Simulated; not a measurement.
**Ge: N on a Ge site**

What does N on a Ge site do to the electrons of Ge (P6_3/mmc host)? The defect is relaxed in a supercell and its densities are compared with the perfect crystal's.

Computed with an electronic-structure code (DFT PBE, scalar-relativistic, plane waves, PAW, unless a step's input says otherwise).

**1. The structure to begin with**

The structure is hexagonal, space group P6_3/mmc (No. 194). Conventional cell: a = 3.998 Å, b = 3.998 Å, c = 6.599 Å, α = 90.00°, β = 90.00°, γ = 120.00°. Ge (site symmetry 3m) is surrounded by 4 Ge at 2.45 to 2.47 Å.

As a file:

```cif
data_structure
_symmetry_space_group_name_H-M 'P 1'
_symmetry_Int_Tables_number 1
_cell_length_a 9.5652
_cell_length_b 9.5652
_cell_length_c 13.6886
_cell_angle_alpha 109.428
_cell_angle_beta 109.428
_cell_angle_gamma 92.750
_cell_volume 1096.00
loop_
_atom_site_label
_atom_site_type_symbol
_atom_site_fract_x
_atom_site_fract_y
_atom_site_fract_z
_atom_site_occupancy
Ge1 Ge 0.69812 0.36478 0.00000 1
Ge2 Ge 0.19812 0.86478 0.00000 1
Ge3 Ge 0.03145 0.19812 0.16667 1
Ge4 Ge 0.53145 0.69812 0.16667 1
Ge5 Ge 0.36478 0.03145 0.33333 1
Ge6 Ge 0.86478 0.53145 0.33333 1
Ge7 Ge 0.69812 0.86478 0.50000 1
Ge8 Ge 0.19812 0.36478 0.50000 1
Ge9 Ge 0.03145 0.69812 0.66667 1
Ge10 Ge 0.53145 0.19812 0.66667 1
Ge11 Ge 0.36478 0.53145 0.83333 1
Ge12 Ge 0.86478 0.03145 0.83333 1
Ge13 Ge 0.11478 0.44812 0.00000 1
Ge14 Ge 0.61478 0.94812 0.00000 1
Ge15 Ge 0.44812 0.28145 0.16667 1
Ge16 Ge 0.94812 0.78145 0.16667 1
Ge17 Ge 0.78145 0.11478 0.33333 1
Ge18 Ge 0.28145 0.61478 0.33333 1
Ge19 Ge 0.11478 0.94812 0.50000 1
Ge20 Ge 0.61478 0.44812 0.50000 1
Ge21 Ge 0.44812 0.78145 0.66667 1
Ge22 Ge 0.94812 0.28145 0.66667 1
Ge23 Ge 0.78145 0.61478 0.83333 1
Ge24 Ge 0.28145 0.11478 0.83333 1
Ge25 Ge 0.38522 0.05188 0.00000 1
Ge26 Ge 0.88522 0.55188 0.00000 1
Ge27 Ge 0.71855 0.88522 0.16667 1
Ge28 Ge 0.21855 0.38522 0.16667 1
Ge29 Ge 0.05188 0.71855 0.33333 1
Ge30 Ge 0.55188 0.21855 0.33333 1
Ge31 Ge 0.38522 0.55188 0.50000 1
Ge32 Ge 0.88522 0.05188 0.50000 1
Ge33 Ge 0.71855 0.38522 0.66667 1
Ge34 Ge 0.21855 0.88522 0.66667 1
Ge35 Ge 0.05188 0.21855 0.83333 1
Ge36 Ge 0.55188 0.71855 0.83333 1
Ge37 Ge 0.80188 0.13522 0.00000 1
Ge38 Ge 0.30188 0.63522 0.00000 1
Ge39 Ge 0.13522 0.96855 0.16667 1
Ge40 Ge 0.63522 0.46855 0.16667 1
Ge41 Ge 0.46855 0.80188 0.33333 1
Ge42 Ge 0.96855 0.30188 0.33333 1
Ge43 Ge 0.80188 0.63522 0.50000 1
Ge44 Ge 0.30188 0.13522 0.50000 1
Ge45 Ge 0.13522 0.46855 0.66667 1
Ge46 Ge 0.63522 0.96855 0.66667 1
Ge47 Ge 0.46855 0.30188 0.83333 1
Ge48 Ge 0.96855 0.80188 0.83333 1
```

The runs take a perfect supercell of 48 atoms; the defect goes to fractional position (0.698, 0.365, 0.000).

**2. The perfect supercell**

The input, input.yaml:

```yaml
crystal:
  lattice:
    - [-5.996379, 3.462011, 6.599378]
    - [5.996379, -3.462011, 6.599378]
    - [5.996379, 10.386033, -6.599378]
  atoms:
    - { symbol: Ge, position: [0.698117, 0.364784, 0.0] }
    - { symbol: Ge, position: [0.198117, 0.864784, 0.0] }
    - { symbol: Ge, position: [0.03145, 0.198117, 0.166667] }
    - { symbol: Ge, position: [0.53145, 0.698117, 0.166667] }
    - { symbol: Ge, position: [0.364784, 0.031451, 0.333333] }
    - { symbol: Ge, position: [0.864784, 0.531451, 0.333333] }
    - { symbol: Ge, position: [0.698117, 0.864784, 0.5] }
    - { symbol: Ge, position: [0.198117, 0.364784, 0.5] }
    - { symbol: Ge, position: [0.03145, 0.698117, 0.666667] }
    - { symbol: Ge, position: [0.53145, 0.198117, 0.666667] }
    - { symbol: Ge, position: [0.364784, 0.531451, 0.833333] }
    - { symbol: Ge, position: [0.864784, 0.031451, 0.833333] }
    - { symbol: Ge, position: [0.114784, 0.448117, 0.0] }
    - { symbol: Ge, position: [0.614784, 0.948117, 0.0] }
    - { symbol: Ge, position: [0.448117, 0.28145, 0.166667] }
    - { symbol: Ge, position: [0.948117, 0.78145, 0.166667] }
    - { symbol: Ge, position: [0.781451, 0.114784, 0.333333] }
    - { symbol: Ge, position: [0.281451, 0.614784, 0.333333] }
    - { symbol: Ge, position: [0.114784, 0.948117, 0.5] }
    - { symbol: Ge, position: [0.614784, 0.448117, 0.5] }
    - { symbol: Ge, position: [0.448117, 0.78145, 0.666667] }
    - { symbol: Ge, position: [0.948117, 0.28145, 0.666667] }
    - { symbol: Ge, position: [0.781451, 0.614784, 0.833333] }
    - { symbol: Ge, position: [0.281451, 0.114784, 0.833333] }
    - { symbol: Ge, position: [0.385216, 0.051883, 0.0] }
    - { symbol: Ge, position: [0.885216, 0.551883, 0.0] }
    - { symbol: Ge, position: [0.718549, 0.885216, 0.166667] }
    - { symbol: Ge, position: [0.218549, 0.385216, 0.166667] }
    - { symbol: Ge, position: [0.051883, 0.71855, 0.333333] }
    - { symbol: Ge, position: [0.551883, 0.21855, 0.333333] }
    - { symbol: Ge, position: [0.385216, 0.551883, 0.5] }
    - { symbol: Ge, position: [0.885216, 0.051883, 0.5] }
    - { symbol: Ge, position: [0.718549, 0.385216, 0.666667] }
    - { symbol: Ge, position: [0.218549, 0.885216, 0.666667] }
    - { symbol: Ge, position: [0.051883, 0.21855, 0.833333] }
    - { symbol: Ge, position: [0.551883, 0.71855, 0.833333] }
    - { symbol: Ge, position: [0.801883, 0.135216, 0.0] }
    - { symbol: Ge, position: [0.301883, 0.635216, 0.0] }
    - { symbol: Ge, position: [0.135216, 0.968549, 0.166667] }
    - { symbol: Ge, position: [0.635216, 0.468549, 0.166667] }
    - { symbol: Ge, position: [0.46855, 0.801883, 0.333333] }
    - { symbol: Ge, position: [0.96855, 0.301883, 0.333333] }
    - { symbol: Ge, position: [0.801883, 0.635216, 0.5] }
    - { symbol: Ge, position: [0.301883, 0.135216, 0.5] }
    - { symbol: Ge, position: [0.135216, 0.468549, 0.666667] }
    - { symbol: Ge, position: [0.635216, 0.968549, 0.666667] }
    - { symbol: Ge, position: [0.46855, 0.301883, 0.833333] }
    - { symbol: Ge, position: [0.96855, 0.801883, 0.833333] }
basis:
  ecutwfc: 420
  fft_grid_basis: typed
kpoints:
  mp_grid: { grid: [2, 2, 2] }
hamiltonian:
  xc: pbe
  pseudopotentials: { kind: paw }
scf:
  occupations: { method: gaussian, width: 0.05 }
output:
  forces: true
  stress: false
  eigenvalues: true
  bader: false
  write_density: true
  volumetric_format: npy
```

On the command line:

```sh
$ dft run input.yaml --threads 8 --pin off --max-ram 16384MiB --backend cpu --events-out ev --progress --plain --runs-dir out
```

Log, shortened:

```text
Warning: the atoms were moved onto the symmetric positions of the space group found under crystal.symmetry.tolerance 1.0e-5 (fractional; no operation is sought that the atoms, as they stand in a round, miss by more than twice it, and no atom is moved by as much as it), and the run uses [...]
Warning: RAYON_NUM_THREADS=8 ignored (pool sized by the plan → 8); use --threads N
[...]
Pseudopotentials: kind: paw
Pseudopotential: Ge, paw, valence charge 14, recommended cutoff 420 eV (normal), Ge.paw
Functional definition: PBE
[...]
Crystal: 48 atoms, lattice volume = 1096.000 Å³
Basis set: ecut = 420 eV, 21365 PW (Γ), exchange–correlation on 128×128×192 points (8 copies of the dense FFT grid, shifted against one another)
Bands: 404, of which v1, the nominal top of the filled ones, is band 336 counted from 1 (335 counted from 0)
Symmetry: 96 space group operations
[...]
SCF iter   7: F=-206157.830219 eV  HF=-206157.830220 eV  |F-HF|=3.67e-9  |Δ(HF+E_count)|=   1.01e-7  Δρ=5.53e-7  dr2=2.11e-9  ethr=1.42e-11  ⟨swp⟩=3.0  Hψ=5325  notcnv=0
[...]
SCF converged after 7 iterations
Free energy (F): -206157.830219 eV
[...]
E sigma→0 (E₀):  -206157.829174 eV
Entropy (-TS):   -0.002092 eV (-0.044 meV/atom)
Fermi energy:    8.562844 eV
[...]
--- Forces (eV/Å), atoms counted from 1 ---
  atom   1  Ge    -0.01421914     0.00820942     0.03752601
  atom   2  Ge    -0.01421914     0.00820942     0.03752601
  atom   3  Ge    -0.01421914     0.00820942     0.03752601
  atom   4  Ge    -0.01421914     0.00820942     0.03752601
  atom   5  Ge    -0.01421914     0.00820942     0.03752601
  atom   6  Ge    -0.01421914     0.00820942     0.03752601
  atom   7  Ge    -0.01421914     0.00820942     0.03752601
  atom   8  Ge    -0.01421914     0.00820942     0.03752601
[...]
--- Band table (eV; the first three rows and the last of 5) ---
[...]
```

Wall time 27 s (8 threads of AMD EPYC 7R43 (Zen 3), shared host); peak memory 9 GiB.

**3. Relaxing the defect cell**

Atoms within 3.2 Å of the site are nudged at random by about 0.03 Å, and the nearest get small starting moments, so that symmetry and spin can break.

input.yaml: that of step 2 with these lines changed.

```diff
@@ -6,3 +6,3 @@
   atoms:
-    - { symbol: Ge, position: [0.698117, 0.364784, 0.0] }
+    - { symbol: "N", position: [0.6980272016, 0.3654113588, -0.0008982684], spin: 0.5 }
     - { symbol: Ge, position: [0.198117, 0.864784, 0.0] }
@@ -31,3 +31,3 @@
     - { symbol: Ge, position: [0.385216, 0.051883, 0.0] }
-    - { symbol: Ge, position: [0.885216, 0.551883, 0.0] }
+    - { symbol: Ge, position: [0.8856239392, 0.5514135482, -0.0008849036], spin: 0.5 }
     - { symbol: Ge, position: [0.718549, 0.885216, 0.166667] }
@@ -42,6 +42,6 @@
     - { symbol: Ge, position: [0.551883, 0.71855, 0.833333] }
-    - { symbol: Ge, position: [0.801883, 0.135216, 0.0] }
+    - { symbol: Ge, position: [0.798110748, 0.1383360885, -0.0012018912], spin: 0.5 }
     - { symbol: Ge, position: [0.301883, 0.635216, 0.0] }
     - { symbol: Ge, position: [0.135216, 0.968549, 0.166667] }
-    - { symbol: Ge, position: [0.635216, 0.468549, 0.166667] }
+    - { symbol: Ge, position: [0.6380579753, 0.4701910457, 0.1685645274], spin: 0.5 }
     - { symbol: Ge, position: [0.46855, 0.801883, 0.333333] }
@@ -52,4 +52,6 @@
     - { symbol: Ge, position: [0.635216, 0.968549, 0.666667] }
-    - { symbol: Ge, position: [0.46855, 0.301883, 0.833333] }
+    - { symbol: Ge, position: [0.4732471343, 0.300683249, 0.8358938927], spin: 0.5 }
     - { symbol: Ge, position: [0.96855, 0.801883, 0.833333] }
+magnetization:
+  spin_polarized: true
 basis:
@@ -67,5 +69,10 @@
   stress: false
-  eigenvalues: true
+  eigenvalues: false
   bader: false
-  write_density: true
+  write_density: false
   volumetric_format: npy
+  populations: true
+relax:
+  adjacent_minimum: "off"
+  max_steps: 30
+  f_tol: 0.05
```

On the command line:

```sh
$ dft run input.yaml --threads 8 --pin off --max-ram 16384MiB --backend cpu --events-out ev --progress --plain --runs-dir out
```

Log:

```text
settings of this run that can trade accuracy for cost: output.eigenvalues: false. Do not mix this run's numbers with those of runs without the same settings; the input reference describes each key
Warning: RAYON_NUM_THREADS=8 ignored (pool sized by the plan → 8); use --threads N
Engine: dft, x86_64-unknown-linux-gnu
Pseudopotentials: kind: paw
Pseudopotential: N, paw, valence charge 5, recommended cutoff 420 eV (normal), N.paw
Pseudopotential: Ge, paw, valence charge 14, recommended cutoff 420 eV (normal), Ge.paw
Functional definition: PBE
  parameter kappa = 0.804
  parameter beta = 0.06672455060314922
  exchange = pbe_x(kappa = kappa, mu = beta*pi^2/3)
  correlation = pbe_c(beta = beta)
Crystal: 48 atoms, lattice volume = 1096.000 Å³
Basis set: ecut = 420 eV, 21365 PW (Γ), exchange–correlation on 128×128×192 points (8 copies of the dense FFT grid, shifted against one another)
Bands: 400, of which v1, the nominal top of the filled ones, is band 332 counted from 1 (331 counted from 0)
Symmetry: 1 space group operations
Space group: P1 (ITA 1), of the structure as read, at distance tolerance 1.0e-4 Å
Magnetic group: BNS 1.1 (UNI 1), of the structure as read, at distance tolerance 1.0e-4 Å
k-points: 8
Non-local potential: N, projectors of the file, l = 0: 2, l = 1: 2, l = 2: 1
Non-local potential: Ge, projectors of the file, l = 0: 2, l = 1: 2, l = 2: 3, l = 3: 1
PAW form: soft (Blöchl's): semilocal exchange-correlation on the pseudo side does not see the compensation charge
PAW one-centre angular grid: N, 110 points (default); XC on 64 Gauss nodes
PAW one-centre angular grid: Ge, 590 points (default); XC on 64 Gauss nodes
Initial density: superposition of atomic densities (chi_scale 0.1, normalization cell, long waves kept (reshape's long-wave potential 0.38 eV rms))
Starting moments: Σ|m| = 2.5 μB on 5 of 48 sites
Initial wavefunctions: pseudopotential atomic-orbital guess
Functional: x = pbe(κ = 0.804, μ = 0.2195149727645171), c = pbe(β = 0.06672455060314922)
SCF iter   1: F=—  HF=-202247.845002 eV  |F-HF|=—  |Δ(HF+E_count)|=         —  Δρ=2.62e-2 (↑2.62e-2 ↓2.47e-2)  dr2=3.88e1  dr2_m=2.00e0  M=0.217 μB ∫|m|=0.426 μB  β_m=0.30  ethr=3.10e-3  ⟨swp⟩=6.0  Hψ=22626  notcnv=0
preconditioner: auto → Kerker (q_TF=auto, 2.509 Å⁻¹)  [metal: Δε(μ)=0.042 eV  Ē_g=22.304 eV  σ=0.050 eV  W_gap=0.45  n_scr=300 (ndim 8)  ℏωp=28.9 eV  f_vac=0.008  D(μ)=5.34/eV (n_scr^D=12)]
spin=Collinear: Kerker preconditioning applied to the charge; magnetization (m = ρ↑ − ρ↓) channel mixes plain (no charge-response kernel on spin).
SCF iter   2: F=—  HF=-202245.876771 eV  |F-HF|=—  |Δ(HF+E_count)|=    1.97e0  Δρ=1.73e-2 (↑1.70e-2 ↓1.73e-2)  dr2=1.54e1  dr2_m=9.98e-1  M=0.173 μB ∫|m|=0.343 μB  β_m=0.30  ethr=3.10e-3  ⟨swp⟩=2.0  Hψ=8995  notcnv=0  defer=580
preconditioner: auto → Resta (q_TF=auto, 2.509 Å⁻¹)  ε∞=2.7  [insulator: Δε(μ)=0.049 eV  Ē_g=22.330 eV  σ=0.050 eV  W_gap=0.51  n_scr=300 (ndim 8)  ℏωp=28.9 eV  f_vac=0.010  D(μ)=4.95/eV (n_scr^D=10)  ε∞_Penn≈2.7]
spin=Collinear: Resta preconditioning applied to the charge; magnetization (m = ρ↑ − ρ↓) channel mixes plain (no charge-response kernel on spin).
SCF iter   3: F=—  HF=-202244.348411 eV  |F-HF|=—  |Δ(HF+E_count)|=    1.53e0  Δρ=1.10e-2 (↑1.08e-2 ↓1.10e-2)  dr2=4.91e0  dr2_m=5.01e-1  M=0.185 μB ∫|m|=0.284 μB  β_m=0.30  ethr=2.32e-3  ⟨swp⟩=2.2  Hψ=6281  notcnv=0  defer=718
SCF iter   4: F=—  HF=-202243.678707 eV  |F-HF|=—  |Δ(HF+E_count)|=   6.70e-1  Δρ=5.62e-3 (↑5.49e-3 ↓5.62e-3)  dr2=5.08e-1  dr2_m=2.54e-1  M=0.083 μB ∫|m|=0.253 μB  β_m=0.30  ethr=7.41e-4  ⟨swp⟩=2.5  Hψ=7359  notcnv=0  defer=999
SCF iter   5: F=—  HF=-202243.667380 eV  |F-HF|=—  |Δ(HF+E_count)|=   1.13e-2  Δρ=3.96e-3 (↑3.96e-3 ↓3.82e-3)  dr2=1.15e-1  dr2_m=1.28e-1  M=0.074 μB ∫|m|=0.211 μB  β_m=0.30  ethr=7.66e-5  ⟨swp⟩=2.1  Hψ=8726  notcnv=0  defer=999
[... 115 lines left out ...]
    - { symbol: Ge, position: [0.11667026428001648, 0.9492727177438245, 0.5014537983095693] }
    - { symbol: Ge, position: [0.615248715697616, 0.4477756838070538, 0.49856603832027657] }
    - { symbol: Ge, position: [0.4477169260496368, 0.7811722471751456, 0.666532171003209] }
    - { symbol: Ge, position: [0.9513659434669884, 0.28287269998624887, 0.6676631577867264] }
    - { symbol: Ge, position: [0.7755719624869195, 0.6080337338917738, 0.8368520903582006] }
    - { symbol: Ge, position: [0.2925540961057803, 0.12140664884708063, 0.8379336941105204] }
    - { symbol: Ge, position: [0.3812731198754354, 0.04832817617385543, 8.037444146841155e-5] }
    - { symbol: Ge, position: [0.859732950056306, 0.5267352079388641, 6.120564646619475e-6] }
    - { symbol: Ge, position: [0.7163607482736979, 0.8880302419633159, 0.16414792013704654] }
    - { symbol: Ge, position: [0.2226039273878961, 0.3836803939735681, 0.16686385402210946] }
    - { symbol: Ge, position: [0.05440279271727788, 0.7192461318310208, 0.33393926536465995] }
    - { symbol: Ge, position: [0.5510377789409987, 0.21890903851168597, 0.3304187993351997] }
    - { symbol: Ge, position: [0.38638158106479303, 0.5521411077513485, 0.4994670537164041] }
    - { symbol: Ge, position: [0.8868994973326796, 0.052723104610588795, 0.500619183505214] }
    - { symbol: Ge, position: [0.720441869485669, 0.38536000110833335, 0.6661341148807147] }
    - { symbol: Ge, position: [0.2206902691108539, 0.8885347452319614, 0.6695873136543117] }
    - { symbol: Ge, position: [0.05588322756047809, 0.21695533783477838, 0.8332543817917846] }
    - { symbol: Ge, position: [0.5522275531955528, 0.7238488191201207, 0.8359190713614666] }
    - { symbol: Ge, position: [0.7893967027441766, 0.16842409614811782, 6.636654245029128e-5] }
    - { symbol: Ge, position: [0.2914425623178551, 0.6320542516535804, -7.709567844124687e-5] }
    - { symbol: Ge, position: [0.12385956808395387, 0.9646734165280899, 0.16280626777108936] }
    - { symbol: Ge, position: [0.643363069165142, 0.45655352596587256, 0.1433220254224694] }
    - { symbol: Ge, position: [0.47155448384690035, 0.798392066847804, 0.32915977527202933] }
    - { symbol: Ge, position: [0.9701715761157883, 0.3011653463121252, 0.3338261254084438] }
    - { symbol: Ge, position: [0.8024722874993486, 0.6326449938087408, 0.495690034479377] }
    - { symbol: Ge, position: [0.30689973065380904, 0.13697435561373852, 0.5044332889698856] }
    - { symbol: Ge, position: [0.14255080554545443, 0.46923483421189166, 0.6709611641190844] }
    - { symbol: Ge, position: [0.6363050557507601, 0.9673888171441838, 0.6661140602769587] }
    - { symbol: Ge, position: [0.5004726131951784, 0.3134944047809123, 0.8568157521563611] }
    - { symbol: Ge, position: [0.9611933305136506, 0.8018496961375923, 0.8372926625671233] }
--- Löwdin populations: 48 sites ---
  site symbol       q [e]    m [muB]
     0      N      5.6459     0.0000
     1     Ge     13.9801    -0.0000
     2     Ge     13.9921    -0.0000
     3     Ge     13.9937    -0.0000
     4     Ge     13.9802     0.0000
     5     Ge     13.9928     0.0000
     6     Ge     13.9803    -0.0000
     7     Ge     13.9806    -0.0000
     8     Ge     13.9803     0.0000
     9     Ge     13.9929     0.0000
    10     Ge     13.9935    -0.0000
    11     Ge     13.9924     0.0000
    12     Ge     13.9943     0.0000
    13     Ge     13.9942     0.0000
    14     Ge     13.9973    -0.0000
    15     Ge     13.9984     0.0000
    16     Ge     13.9834    -0.0000
    17     Ge     13.9817     0.0000
    18     Ge     13.9816    -0.0000
    19     Ge     13.9816    -0.0000
    20     Ge     13.9834    -0.0000
    21     Ge     13.9817     0.0000
    22     Ge     13.9984     0.0000
    23     Ge     13.9975     0.0000
    24     Ge     13.9855    -0.0000
    25     Ge     13.7663    -0.0000
    26     Ge     13.9808     0.0000
    27     Ge     13.9817     0.0000
    28     Ge     13.9819     0.0000
    29     Ge     13.9803     0.0000
    30     Ge     13.9800     0.0000
    31     Ge     13.9799     0.0000
    32     Ge     13.9819     0.0000
    33     Ge     13.9803     0.0000
    34     Ge     13.9819     0.0000
    35     Ge     13.9807     0.0000
    36     Ge     13.7591    -0.0000
    37     Ge     13.9828     0.0000
    38     Ge     13.9719     0.0000
    39     Ge     13.7568    -0.0000
    40     Ge     13.9787     0.0000
    41     Ge     13.9835     0.0000
    42     Ge     13.9797     0.0000
    43     Ge     13.9797     0.0000
    44     Ge     13.9786     0.0000
    45     Ge     13.9835     0.0000
    46     Ge     13.7556    -0.0000
    47     Ge     13.9721     0.0000
  spilling = 0.001476 (of n_electrons = 663.000000)
settings of this run that can trade accuracy for cost: output.eigenvalues: false. Do not mix this run's numbers with those of runs without the same settings; the input reference describes each key
```

Run time: 9.8 min. Hardware: 8 threads of AMD EPYC 7R43 (Zen 3), shared host; peak memory 12 GiB.

```tsv
step	energy from step 1 (eV)	largest force component (eV/Å)
1	0.000	1.623
2	-1.052	0.811
3	-1.346	0.368
4	-1.384	0.044
5	-1.384	0.044
```

[end of part 1 of 3]
